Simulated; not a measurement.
# TaN: a line through a two-coordinate scan, part 2 of 2

Aim: follow the energy of TaN (P-6m2, No. 187; 2 atoms in the cell) along one coordinate, lattice constant c, with the other held at lattice constant a (and b) = 2.994 Å.

DFT PBE, scalar-relativistic, plane waves, PAW.

### 6 Changed: starting moments, spin_polarized true

input.yaml

```yaml
crystal:
  lattice:
    - [2.9945, 0.0, 0.0]
    - [-1.49725, 2.5933130716, 0.0]
    - [0.0, 0.0, 2.8977748891]
  atoms:
    - { symbol: Ta, position: [0.3333333333, 0.6666666667, 0.5], spin: 2.0 }
    - { symbol: "N", position: [0.0, 0.0, 0.0], spin: 0.5 }
basis:
  ecutwfc: 520.0
kpoints:
  mp_grid: { grid: [18, 18, 16] }
hamiltonian:
  xc: pbe
scf:
  occupations: { method: gaussian, width: 0.15 }
output:
  forces: true
  eigenvalues: true
  stress: true
magnetization:
  spin_polarized: true
```

Run with:

```console
$ dft run input.yaml --threads 1 --pin off --max-ram 2048MiB --backend cpu --events-out ev --progress --plain --runs-dir out
```

The log of the run:

```text
Warning: RAYON_NUM_THREADS=1 ignored (pool sized by the plan → 1); use --threads N
Engine: dft, aarch64-unknown-linux-gnu
Pseudopotentials: kind: paw
Pseudopotential: Ta, paw, valence charge 13, recommended cutoff 420 eV (normal), Ta.paw
Pseudopotential: N, paw, valence charge 5, recommended cutoff 420 eV (normal), N.paw
Functional definition: PBE
  parameter kappa = 0.804
  parameter beta = 0.06672455060314922
  exchange = pbe_x(kappa = kappa, mu = beta*pi^2/3)
  correlation = pbe_c(beta = beta)
Crystal: 2 atoms, lattice volume = 22.503 Å³
Basis set: ecut = 520 eV, 623 PW (Γ), exchange–correlation on 48×48×48 points (8 copies of the dense FFT grid, shifted against one another)
Bands: 15, of which v1, the nominal top of the filled ones, is band 9 counted from 1 (8 counted from 0)
Symmetry: 12 space group operations
Space group: P-6m2 (ITA 187), of the structure as read, at distance tolerance 2.8e-5 Å
Magnetic group: BNS 187.209 (UNI 1439), of the structure as read, at distance tolerance 2.8e-5 Å
k-points: 333 of 5184 (time reversal used)
Non-local potential: Ta, projectors of the file, l = 0: 3, l = 1: 2, l = 2: 2, l = 3: 1
Non-local potential: N, projectors of the file, l = 0: 2, l = 1: 2, l = 2: 1
PAW form: soft (Blöchl's): semilocal exchange-correlation on the pseudo side does not see the compensation charge
PAW one-centre angular grid: Ta, 590 points (default); XC on 64 Gauss nodes
PAW one-centre angular grid: N, 110 points (default); XC on 64 Gauss nodes
Initial density: superposition of atomic densities (chi_scale 0.1, normalization cell, long waves kept (reshape's long-wave potential 0.00 eV rms))
Starting moments: Σ|m| = 2.5 μB on 2 of 2 sites
Initial wavefunctions: pseudopotential atomic-orbital guess
Functional: x = pbe(κ = 0.804, μ = 0.2195149727645171), c = pbe(β = 0.06672455060314922)
SCF iter   1: F=—  HF=-10316.252003 eV  |F-HF|=—  |Δ(HF+E_count)|=         —  Δρ=7.81e-2 (↑7.81e-2 ↓6.76e-2)  dr2=6.94e-1  dr2_m=9.00e-1  M=0.028 μB ∫|m|=0.143 μB  β_m=0.30  ethr=3.10e-3  ⟨swp⟩=5.4  Hψ=51945  notcnv=0
Mixer restart at iter 1: flushing history
preconditioner: auto → none  [metal: Δε(μ)=0.045 eV  Ē_g=12.732 eV  σ=0.150 eV  W_gap=0.17  n_scr=8 (ndim 8)  ℏωp=24.8 eV  f_vac=0.000  D(μ)=0.11/eV (n_scr^D=0)  sad-step TF]
SCF iter   2: F=—  HF=-10316.849033 eV  |F-HF|=—  |Δ(HF+E_count)|=   5.97e-1  Δρ=5.21e-2 (↑5.21e-2 ↓4.74e-2)  dr2=2.19e-1  dr2_m=4.40e-1  M=0.019 μB ∫|m|=0.109 μB  β_m=0.59  ethr=3.10e-3  ⟨swp⟩=2.0  Hψ=16906  notcnv=0  defer=629
SCF iter   3: F=—  HF=-10318.348183 eV  |F-HF|=—  |Δ(HF+E_count)|=    1.50e0  Δρ=8.04e-3 (↑8.04e-3 ↓6.92e-3)  dr2=9.99e-3  dr2_m=7.00e-3  M=0.003 μB ∫|m|=0.027 μB  β_m=0.67  ethr=1.22e-3  ⟨swp⟩=2.9  Hψ=16988  notcnv=0  defer=968
SCF iter   4: F=—  HF=-10318.497065 eV  |F-HF|=—  |Δ(HF+E_count)|=   1.49e-1  Δρ=2.69e-3 (↑2.69e-3 ↓1.49e-3)  dr2=4.44e-3  dr2_m=1.44e-4  M=0.000 μB ∫|m|=0.007 μB  β_m=0.83  ethr=5.55e-5  ⟨swp⟩=2.1  Hψ=15306  notcnv=0  defer=968
SCF iter   5: F=—  HF=-10318.509959 eV  |F-HF|=—  |Δ(HF+E_count)|=   1.29e-2  Δρ=4.38e-4 (↑3.21e-4 ↓4.38e-4)  dr2=1.22e-4  dr2_m=1.25e-6  M=0.000 μB ∫|m|=0.001 μB  β_m=0.79  ethr=2.47e-5  ⟨swp⟩=2.0  Hψ=16721  notcnv=0  defer=966
SCF iter   6: F=—  HF=-10318.509968 eV  |F-HF|=—  |Δ(HF+E_count)|=   8.59e-6  Δρ=1.12e-4 (↑4.78e-5 ↓1.12e-4)  dr2=5.67e-6  dr2_m=2.47e-7  M=0.000 μB ∫|m|=0.000 μB  β_m=0.80  ethr=6.78e-7  ⟨swp⟩=2.5  Hψ=15504  notcnv=0  defer=966
SCF iter   7: F=—  HF=-10318.509972 eV  |F-HF|=—  |Δ(HF+E_count)|=   4.67e-6  Δρ=2.59e-5 (↑1.03e-5 ↓2.59e-5)  dr2=1.32e-7  dr2_m=5.56e-8  M=0.000 μB ∫|m|=0.000 μB  β_m=0.90  ethr=3.15e-8  ⟨swp⟩=2.0  Hψ=13173  notcnv=0  defer=966
SCF iter   8: F=—  HF=-10318.509973 eV  |F-HF|=—  |Δ(HF+E_count)|=   2.45e-7  Δρ=3.30e-6 (↑2.27e-6 ↓3.30e-6)  dr2=8.16e-10  dr2_m=1.42e-9  M=0.000 μB ∫|m|=0.000 μB  β_m=0.94  ethr=7.33e-10  ⟨swp⟩=2.2  Hψ=14499  notcnv=0  defer=966
SCF iter   9: F=—  HF=-10318.509973 eV  |F-HF|=—  |Δ(HF+E_count)|=  3.55e-10  Δρ=3.02e-7 (↑3.02e-7 ↓2.46e-7)  dr2=1.51e-11  dr2_m=1.18e-11  M=0.000 μB ∫|m|=0.000 μB  β_m=0.95  ethr=4.54e-12  ⟨swp⟩=2.0  Hψ=14599  notcnv=0  defer=966
SCF iter  10: F=-10318.509973 eV  HF=-10318.509973 eV  |F-HF|=2.91e-11  |Δ(HF+E_count)|=  3.09e-11  Δρ=1.90e-7 (↑1.90e-7 ↓1.84e-7)  dr2=3.74e-11  dr2_m=5.79e-14  M=-0.000 μB ∫|m|=0.000 μB  ethr=1.00e-12  ⟨swp⟩=5.8  Hψ=34589  notcnv=0
SCF 1 converged in 10 iterations: F = -10318.509973 eV  dr2 = 3.74e-11
WARN: the starting moments were not kept: the SCF closed with an absolute magnetisation of 1.5e-7 μB, where they sum to 2.5 μB in size (2 sites). That is at most 0.1 of that sum. Measured as dr2_m measures the in/out step, that magnetisation stands 6.0e-15 eV from none, at or under the dr2_threshold of 1.0e-7 eV: it is no larger than a step whose dr2_m would equal this threshold. The system may hold no moment; this SCF shows only that its start led to no more than that. To try another start: raise the starting moments (crystal.atoms[].spin, magnetization.per_species, magnetization.initial_magnetization, or on a non-collinear deck that types none of these the spinor_matrix: blocks that start its atoms; where the total moment is fixed, keep their sum and leave initial_magnetization as it is; typed ones take the place of any that the run laid by itself, positive ones on a crystal's lanthanoids without a Hubbard term where scf.initial_density.shell_occupations: [] is typed) or, if the notice of its spin-set hold's release reads "site moments contracting" or "site moments show no strong build", lengthen the hold (scf.mixing.spin_hold: { on: { confirm: 4 } }). Each may lead to a state that holds a moment. A second SCF, from the converged charge density, with the starting moments and any scf.initial_density.shell_occupations laid on it anew, would have followed, and was not run: the deck does not ask for one (magnetization.retry_lost_moments is false, the default). To let it run, set magnetization.retry_lost_moments: true and run the deck again, where that key's refused combinations let it; where memory then withholds it, that run's warning says so.
SCF converged after 10 iterations
Magnetization: -0.0000 μB (9.0000 up, 9.0000 down)
Absolute magnetization: 0.0000 μB (∫|ρ↑−ρ↓|, with the PAW one-centre terms)
Spin contamination: 0.0000 ħ² per cell (⟨S²⟩ above its minimum at these occupations)
Per-site moments (μB) at R_I (Å): [(1.329724986963139e-8, 0.9304856147535084), (-3.243704370201135e-8, 0.9304856147535084)]
Free energy (F): -10318.509973 eV
Harris-Foulkes:  -10318.509973 eV  (|F-HF|=2.91e-11)
Internal energy: -10318.509240 eV  (E = F + TS)
E sigma→0 (E₀):  -10318.509606 eV
Entropy (-TS):   -0.000733 eV (-0.366 meV/atom)
Fermi energy:    19.299129 eV
--- Per-component energies (eV) ---
  E_band       = -68.206458
  E_kinetic    = 496.552783
  E_local      = -633.298084  (includes V_loc(G=0)·N_el)
  E_nonlocal   = 59.276036
  E_hartree    = 211.377243
  E_xc         = -279.152508
  E_vxc        = -281.312480  (∫ρ·V_xc dr)
  E_paw        = -8523.820907  (= ΣΔE_a)
  E_vpaw       = -132.179253  (= ΣTr[D̂ρ^β])
  E_aug_tail   = 0.000064  (compensation charges beyond the density's cutoff)
  E_ewald      = -1649.443866
  E_smearing   = -0.000733  (= −TS)
  E_closure    = 0.000000  (closes the sum)
  Σ components = -10318.509973   (vs F -10318.509973, Δ=0.00e0)
--- Forces (eV/Å), atoms counted from 1 ---
  atom   1  Ta     0.00000000     0.00000000     0.00000000
  atom   2  N     -0.00000000     0.00000000     0.00000000
  max |Σ_I F_I| component: 5.92e-16 eV/Å
--- Stress (GPa, compression-positive) ---
      -11.627755       0.000000      -0.000000
       -0.000000     -11.627755      -0.000000
       -0.000000      -0.000000      -3.883971
  P = ⅓ Tr σ = -9.0465 GPa (-90.465 kbar)
--- Band table (eV; the first three rows and the last of 666) ---
  k-point 0 ↑: bands = ["-49.2612", "-15.5798", "-15.3884", "-15.3884", "1.8445", "14.8105", "14.8105", "15.3242", "16.5026", "21.0718", "22.7552", "22.7552", "23.1020", "23.1020", "31.9797"]
  k-point 1 ↑: bands = ["-49.2595", "-15.6145", "-15.3855", "-15.3855", "1.9198", "14.8421", "14.8421", "14.9873", "16.7758", "21.2293", "22.1476", "22.1476", "23.5703", "23.5703", "32.1434"]
  k-point 2 ↑: bands = ["-49.2544", "-15.7124", "-15.3774", "-15.3774", "2.1378", "14.2741", "14.9325", "14.9325", "17.3576", "21.3708", "21.3708", "21.6479", "23.9262", "23.9262", "32.5909"]
  k-point 332 ↓: bands = ["-49.1504", "-16.1915", "-15.8857", "-15.8307", "3.7911", "11.4118", "12.8726", "15.4479", "18.9439", "23.3360", "24.0383", "25.6761", "26.4790", "28.3003", "30.2305"]
```

It took 32 s on 1 thread of Arm Neoverse V1, shared host; peak memory 0.58 GiB.

| run | ending | energy change | pressure (GPa) | gap (eV) | force (eV/Å) | cycles | time |
| --- | --- | --- | --- | --- | --- | --- | --- |
| step 5 | converged | 0 | -9.0 | 0.00 | 0.00 | 6 | 14 s |
| variant | converged | 0.0 meV/atom | -9.0 | 0.00 | 0.00 | 10 | 32 s |

With the changed spin polarisation the energy stays within 0.5 meV/atom: no moment survives, so both runs end on the same non-magnetic state.

### 7 Grid point (2.994 Å, 3.014 Å)

input.yaml

```yaml
crystal:
  lattice:
    - [2.9945, 0.0, 0.0]
    - [-1.49725, 2.5933130716, 0.0]
    - [0.0, 0.0, 3.0137]
  atoms:
    - { symbol: Ta, position: [0.3333333333, 0.6666666667, 0.5] }
    - { symbol: "N", position: [0.0, 0.0, 0.0] }
basis:
  ecutwfc: 520.0
kpoints:
  mp_grid: { grid: [18, 18, 16] }
hamiltonian:
  xc: pbe
scf:
  occupations: { method: gaussian, width: 0.15 }
output:
  forces: true
  stress: true
  eigenvalues: true
  write_density: true
  write_potential: true
  elf: true
  volumetric_format: npy
```

Run with:

```console
$ dft run input.yaml --threads 1 --pin off --max-ram 2048MiB --backend cpu --events-out ev --progress --plain --runs-dir out
```

The log of the run:

```text
Warning: RAYON_NUM_THREADS=1 ignored (pool sized by the plan → 1); use --threads N
Engine: dft, aarch64-unknown-linux-gnu
Pseudopotentials: kind: paw
Pseudopotential: Ta, paw, valence charge 13, recommended cutoff 420 eV (normal), Ta.paw
Pseudopotential: N, paw, valence charge 5, recommended cutoff 420 eV (normal), N.paw
Functional definition: PBE
  parameter kappa = 0.804
  parameter beta = 0.06672455060314922
  exchange = pbe_x(kappa = kappa, mu = beta*pi^2/3)
  correlation = pbe_c(beta = beta)
Crystal: 2 atoms, lattice volume = 23.403 Å³
Basis set: ecut = 520 eV, 635 PW (Γ), exchange–correlation on 48×48×48 points (8 copies of the dense FFT grid, shifted against one another)
Bands: 13, of which v1, the nominal top of the filled ones, is band 9 counted from 1 (8 counted from 0)
Symmetry: 12 space group operations
Space group: P-6m2 (ITA 187), of the structure as read, at distance tolerance 2.9e-5 Å
k-points: 333 of 5184 (time reversal used)
Non-local potential: Ta, projectors of the file, l = 0: 3, l = 1: 2, l = 2: 2, l = 3: 1
Non-local potential: N, projectors of the file, l = 0: 2, l = 1: 2, l = 2: 1
PAW form: soft (Blöchl's): semilocal exchange-correlation on the pseudo side does not see the compensation charge
PAW one-centre angular grid: Ta, 590 points (default); XC on 64 Gauss nodes
PAW one-centre angular grid: N, 110 points (default); XC on 64 Gauss nodes
Initial density: superposition of atomic densities (neutral atoms: chi_scale 0, normalization atom), corrected by the library's trained network
Initial wavefunctions: pseudopotential atomic-orbital guess
Functional: x = pbe(κ = 0.804, μ = 0.2195149727645171), c = pbe(β = 0.06672455060314922)
SCF iter   1: F=—  HF=-10318.407778 eV  |F-HF|=—  |Δ(HF+E_count)|=         —  Δρ=7.05e-3  dr2=4.06e-3  ethr=1.77e-3  ⟨swp⟩=5.5  Hψ=21496  notcnv=0
preconditioner: auto → none  [metal: Δε(μ)=0.062 eV  Ē_g=10.249 eV  σ=0.150 eV  W_gap=0.23  n_scr=8 (ndim 8)  ℏωp=24.3 eV  f_vac=0.000  D(μ)=0.06/eV (n_scr^D=0)  sad-step TF]
SCF iter   2: F=—  HF=-10318.409294 eV  |F-HF|=—  |Δ(HF+E_count)|=   1.52e-3  Δρ=4.23e-3  dr2=1.75e-3  ethr=2.26e-5  ⟨swp⟩=1.9  Hψ=8085  notcnv=0
SCF iter   3: F=—  HF=-10318.409996 eV  |F-HF|=—  |Δ(HF+E_count)|=   7.02e-4  Δρ=5.60e-4  dr2=3.63e-5  ethr=9.70e-6  ⟨swp⟩=2.5  Hψ=5647  notcnv=0
SCF iter   4: F=—  HF=-10318.409985 eV  |F-HF|=—  |Δ(HF+E_count)|=   1.16e-5  Δρ=1.23e-4  dr2=1.13e-6  ethr=2.02e-7  ⟨swp⟩=2.0  Hψ=7231  notcnv=0
iter 5 did not close the SCF: its close was put off for the readings that it lacked (scf_convergence_deferred on its scf_iter line)
SCF iter   5: F=-10318.409985 eV  HF=-10318.409985 eV  |F-HF|=1.29e-10  |Δ(HF+E_count)|=   3.78e-7  Δρ=1.90e-5  dr2=5.22e-8  ethr=6.26e-9  ⟨swp⟩=2.2  Hψ=6114  notcnv=0
SCF iter   6: F=-10318.409985 eV  HF=-10318.409985 eV  |F-HF|=1.76e-9  |Δ(HF+E_count)|=   1.97e-8  Δρ=6.23e-6  dr2=4.74e-9  ethr=2.90e-10  ⟨swp⟩=6.5  Hψ=25476  notcnv=0
SCF 1 converged in 6 iterations: F = -10318.409985 eV  dr2 = 4.74e-9
SCF converged after 6 iterations
Free energy (F): -10318.409985 eV
Harris-Foulkes:  -10318.409985 eV  (|F-HF|=1.76e-9)
Internal energy: -10318.409303 eV  (E = F + TS)
E sigma→0 (E₀):  -10318.409644 eV
Entropy (-TS):   -0.000682 eV (-0.341 meV/atom)
Fermi energy:    18.429623 eV
--- Per-component energies (eV) ---
  E_band       = -82.372129
  E_kinetic    = 493.391714
  E_local      = -655.861850  (includes V_loc(G=0)·N_el)
  E_nonlocal   = 58.752685
  E_hartree    = 216.504463
  E_xc         = -278.239398
  E_vxc        = -280.096021  (∫ρ·V_xc dr)
  E_paw        = -8523.322828  (= ΣΔE_a)
  E_vpaw       = -131.566279  (= ΣTr[D̂ρ^β])
  E_aug_tail   = 0.000077  (compensation charges beyond the density's cutoff)
  E_ewald      = -1629.634166
  E_smearing   = -0.000682  (= −TS)
  E_closure    = 0.000000  (closes the sum)
  Σ components = -10318.409985   (vs F -10318.409985, Δ=0.00e0)
--- Forces (eV/Å), atoms counted from 1 ---
  atom   1  Ta     0.00000000     0.00000000     0.00000000
  atom   2  N      0.00000000     0.00000000     0.00000000
  max |Σ_I F_I| component: 4.07e-16 eV/Å
--- Stress (GPa, compression-positive) ---
      -15.311511       0.000000       0.000000
        0.000000     -15.311511       0.000000
        0.000000       0.000000     -30.571524
  P = ⅓ Tr σ = -20.3982 GPa (-203.982 kbar)
--- Band table (eV; the first three rows and the last of 333) ---
  k-point 0: bands = ["-50.2402", "-16.6311", "-16.3306", "-16.3306", "1.3437", "14.4283", "14.4283", "14.5196", "15.4924", "20.2549", "21.5366", "21.5366", "21.9728"]
  k-point 1: bands = ["-50.2391", "-16.6551", "-16.3288", "-16.3288", "1.4095", "14.1151", "14.4567", "14.4567", "15.8356", "20.4040", "21.0551", "21.0551", "22.3410"]
  k-point 2: bands = ["-50.2361", "-16.7228", "-16.3235", "-16.3235", "1.6007", "13.3678", "14.5385", "14.5385", "16.4443", "20.3850", "20.3850", "20.8088", "22.6709"]
  k-point 332: bands = ["-50.1488", "-17.0112", "-16.8408", "-16.7957", "3.2486", "11.0113", "12.2959", "14.6227", "17.9653", "22.3165", "22.9068", "24.3239", "25.1848"]
```

Wall time 15 s (1 thread of Arm Neoverse V1, shared host); peak memory 0.42 GiB.

That is 62 meV/atom from the zero.

### 8 Grid point (2.994 Å, 3.130 Å)

Edit input.yaml of step 7 so:

```diff
@@ -4,3 +4,3 @@
     - [-1.49725, 2.5933130716, 0.0]
-    - [0.0, 0.0, 3.0137]
+    - [0.0, 0.0, 3.1296]
   atoms:
```

Run with:

```console
$ dft run input.yaml --threads 1 --pin off --max-ram 2048MiB --backend cpu --events-out ev --progress --plain --runs-dir out
```

The log of the run:

```text
Warning: RAYON_NUM_THREADS=1 ignored (pool sized by the plan → 1); use --threads N
Engine: dft, aarch64-unknown-linux-gnu
Pseudopotentials: kind: paw
Pseudopotential: Ta, paw, valence charge 13, recommended cutoff 420 eV (normal), Ta.paw
Pseudopotential: N, paw, valence charge 5, recommended cutoff 420 eV (normal), N.paw
Functional definition: PBE
  parameter kappa = 0.804
  parameter beta = 0.06672455060314922
  exchange = pbe_x(kappa = kappa, mu = beta*pi^2/3)
  correlation = pbe_c(beta = beta)
Crystal: 2 atoms, lattice volume = 24.303 Å³
Basis set: ecut = 520 eV, 647 PW (Γ), exchange–correlation on 48×48×48 points (8 copies of the dense FFT grid, shifted against one another)
Bands: 13, of which v1, the nominal top of the filled ones, is band 9 counted from 1 (8 counted from 0)
Symmetry: 12 space group operations
Space group: P-6m2 (ITA 187), of the structure as read, at distance tolerance 2.9e-5 Å
k-points: 333 of 5184 (time reversal used)
Non-local potential: Ta, projectors of the file, l = 0: 3, l = 1: 2, l = 2: 2, l = 3: 1
Non-local potential: N, projectors of the file, l = 0: 2, l = 1: 2, l = 2: 1
PAW form: soft (Blöchl's): semilocal exchange-correlation on the pseudo side does not see the compensation charge
PAW one-centre angular grid: Ta, 590 points (default); XC on 64 Gauss nodes
PAW one-centre angular grid: N, 110 points (default); XC on 64 Gauss nodes
Initial density: superposition of atomic densities (neutral atoms: chi_scale 0, normalization atom), corrected by the library's trained network
Initial wavefunctions: pseudopotential atomic-orbital guess
Functional: x = pbe(κ = 0.804, μ = 0.2195149727645171), c = pbe(β = 0.06672455060314922)
SCF iter   1: F=—  HF=-10318.175390 eV  |F-HF|=—  |Δ(HF+E_count)|=         —  Δρ=6.58e-3  dr2=4.17e-3  ethr=1.77e-3  ⟨swp⟩=5.3  Hψ=21341  notcnv=0
preconditioner: auto → none  [metal: Δε(μ)=0.047 eV  Ē_g=9.837 eV  σ=0.150 eV  W_gap=0.17  n_scr=8 (ndim 8)  ℏωp=23.8 eV  f_vac=0.000  D(μ)=0.06/eV (n_scr^D=0)  sad-step TF]
SCF iter   2: F=—  HF=-10318.176915 eV  |F-HF|=—  |Δ(HF+E_count)|=   1.52e-3  Δρ=3.99e-3  dr2=1.75e-3  ethr=2.31e-5  ⟨swp⟩=1.9  Hψ=8198  notcnv=0
SCF iter   3: F=—  HF=-10318.177606 eV  |F-HF|=—  |Δ(HF+E_count)|=   6.91e-4  Δρ=5.80e-4  dr2=5.02e-5  ethr=9.73e-6  ⟨swp⟩=2.7  Hψ=6133  notcnv=0
SCF iter   4: F=—  HF=-10318.177601 eV  |F-HF|=—  |Δ(HF+E_count)|=   4.72e-6  Δρ=1.59e-4  dr2=1.76e-6  ethr=2.79e-7  ⟨swp⟩=2.0  Hψ=6991  notcnv=0
iter 5 did not close the SCF: its close was put off for the readings that it lacked (scf_convergence_deferred on its scf_iter line)
SCF iter   5: F=-10318.177602 eV  HF=-10318.177602 eV  |F-HF|=3.86e-8  |Δ(HF+E_count)|=   6.04e-7  Δρ=2.45e-5  dr2=8.06e-8  ethr=9.77e-9  ⟨swp⟩=2.0  Hψ=7027  notcnv=0
SCF iter   6: F=-10318.177602 eV  HF=-10318.177602 eV  |F-HF|=3.10e-9  |Δ(HF+E_count)|=   1.18e-8  Δρ=6.99e-6  dr2=6.57e-9  ethr=4.48e-10  ⟨swp⟩=6.1  Hψ=26389  notcnv=0
SCF 1 converged in 6 iterations: F = -10318.177602 eV  dr2 = 6.57e-9
SCF converged after 6 iterations
Free energy (F): -10318.177602 eV
Harris-Foulkes:  -10318.177602 eV  (|F-HF|=3.10e-9)
Internal energy: -10318.176874 eV  (E = F + TS)
E sigma→0 (E₀):  -10318.177238 eV
Entropy (-TS):   -0.000728 eV (-0.364 meV/atom)
Fermi energy:    17.608154 eV
--- Per-component energies (eV) ---
  E_band       = -95.599823
  E_kinetic    = 490.595181
  E_local      = -678.502114  (includes V_loc(G=0)·N_el)
  E_nonlocal   = 58.369214
  E_hartree    = 221.968986
  E_xc         = -277.398203
  E_vxc        = -278.973073  (∫ρ·V_xc dr)
  E_paw        = -8522.889215  (= ΣΔE_a)
  E_vpaw       = -131.025439  (= ΣTr[D̂ρ^β])
  E_aug_tail   = 0.000077  (compensation charges beyond the density's cutoff)
  E_ewald      = -1610.320798
  E_smearing   = -0.000728  (= −TS)
  E_closure    = 0.000000  (closes the sum)
  Σ components = -10318.177602   (vs F -10318.177602, Δ=0.00e0)
--- Forces (eV/Å), atoms counted from 1 ---
  atom   1  Ta    -0.00000000     0.00000000     0.00000000
  atom   2  N      0.00000000     0.00000000     0.00000000
  max |Σ_I F_I| component: 1.85e-16 eV/Å
--- Stress (GPa, compression-positive) ---
      -17.581909       0.000000      -0.000000
        0.000000     -17.581909       0.000000
       -0.000000       0.000000     -51.294553
  P = ⅓ Tr σ = -28.8195 GPa (-288.195 kbar)
--- Band table (eV; the first three rows and the last of 333) ---
  k-point 0: bands = ["-51.1676", "-17.6005", "-17.2275", "-17.2275", "0.8930", "13.6892", "14.0699", "14.0699", "14.5810", "19.5128", "20.4088", "20.4088", "20.9510"]
  k-point 1: bands = ["-51.1669", "-17.6170", "-17.2263", "-17.2263", "0.9507", "13.2587", "14.0960", "14.0960", "14.9539", "19.6527", "20.0336", "20.0336", "21.2334"]
  k-point 2: bands = ["-51.1651", "-17.6639", "-17.2229", "-17.2229", "1.1186", "12.5121", "14.1713", "14.1713", "15.5616", "19.4562", "19.4562", "20.0393", "21.5343"]
  k-point 332: bands = ["-51.0882", "-17.8209", "-17.7431", "-17.7062", "2.7653", "10.6493", "11.7641", "13.8928", "17.0454", "21.2746", "21.7760", "23.0260", "23.9054"]
```

It took 15 s on 1 thread of Arm Neoverse V1, shared host; peak memory 0.43 GiB.

Energy on the map's scale: 179 meV/atom.

### 9 What came out

This closing draws on all 2 parts.

```
lattice constant c (Å)  step  energy (meV/atom)  slope (meV/atom per Å)  pressure (GPa)
                 2.666     3                194                   −1827            25.8
                 2.782     4                 48                    −743             6.0
                 2.898     5                 12                      94            −9.0
                 3.014     7                 62                     741           −20.4
                 3.130     8                179                    1243           −28.8
```

Energies count from the relaxed crystal. Slopes come from the forces (and the stress, where the cell changes), not from differences of energies.

| run | outcome |
| --- | --- |
| step 6, run with starting moments, spin_polarized true (against step 5) | 0.0 meV/atom |

In words: Along the line the energy is lowest at 2.898 Å, 12 meV/atom from the zero. A fit to energies and slopes at the lowest point and its two neighbours puts the minimum at 2.8833 Å, with a curvature of about 6500 meV/atom per Å². The highest point computed, at 2.666 Å, lies 182 meV/atom above the lowest. This is one cut through a surface in two coordinates; the map's lowest point lies off it. The runs treat Ta without spin-orbit coupling.
